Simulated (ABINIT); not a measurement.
Here is an ABINIT 10.8.3 (patched build) calculation.

File run.abi:

```
# Datasets
ndtset 2

# Pseudopotentials
pp_dirpath "./"
pseudos "Ir.LDA_PW-JTH.xml, B.LDA_PW-JTH.xml"

# Structure
acell 3*1.0
rprim
     5.7487511112     0.0000000000     0.0000000000
    -2.8743755556     4.9785645022     0.0000000000
     0.0000000000     0.0000000000     5.1078773883
ntypat 2
znucl 77 5
natom 2
typat 1 2
xred
            2/3            1/3            0.0
            0.0            0.0            1/2

# Plane-wave basis
ecut 12.0
pawecutdg 24.0

# k points
ngkpt 8 8 8
nshiftk 1
shiftk 0.0 0.0 0.5

# Exchange and correlation
ixc 7

# Bands and occupations
nband 17
occopt 3
tsmear 0.05 eV

# SCF cycle
nstep 80

# Output
prteig 0
prtebands 0
prtwf 0
prtden 0
prtpot 0

# Dataset 1: ground state
kptopt1 1
tolvrs1 1.0e-11
prtwf1 1
tolwfr1 1.0e-14
nbdbuf1 4
nline1 6

# Dataset 2: response at q = 0 to atomic displacements
rfphon2 1
rfatpol2 1 2
rfdir2 1 1 1
getwfk2 1
kptopt2 2
nqpt2 1
qpt2 0.0 0.0 0.0
tolvrs2 1.0e-8
```

File mrgddb.in:

```
merged_DDB
BIr
2
runo_DS1_DDB
runo_DS2_DDB
```

File anaddb.abi:

```
ddb_filepath "merged_DDB"
output_file "anaddb.abo"
outdata_prefix "ana"
asr 1
chneut 0
dipdip 0
dieflag 0
enunit 0
eivec 1
nph1l 1
qph1l 0.0 0.0 0.0 1.0
```

Potentials or basis: JTH PAW LDA v2.0.

Command:

```sh
$ abinit run.abi > log 2>&1
$ mrgddb < mrgddb.in > mrgddb.log 2>&1
$ anaddb anaddb.abi > anaddb.log 2>&1
```

Q: Predict the highest phonon frequency at Γ, LO-TO splitting left out.

A: 509 cm⁻¹.

Phonon frequencies in cm⁻¹ (negative: imaginary):
| q point | frequencies |
| --- | --- |
| (0.000, 0.000, 0.000) | -1 -1 0 382 509 509 |

Caveat: the mesh is coarse for a metal's response; the atomic spheres overlap. Spin-orbit coupling is left out, which matters for the levels of Ir.

The LDA phonon run behind this took 57 s (wall time) on one thread of Arm Neoverse V2. The host was shared, so the time is rough.
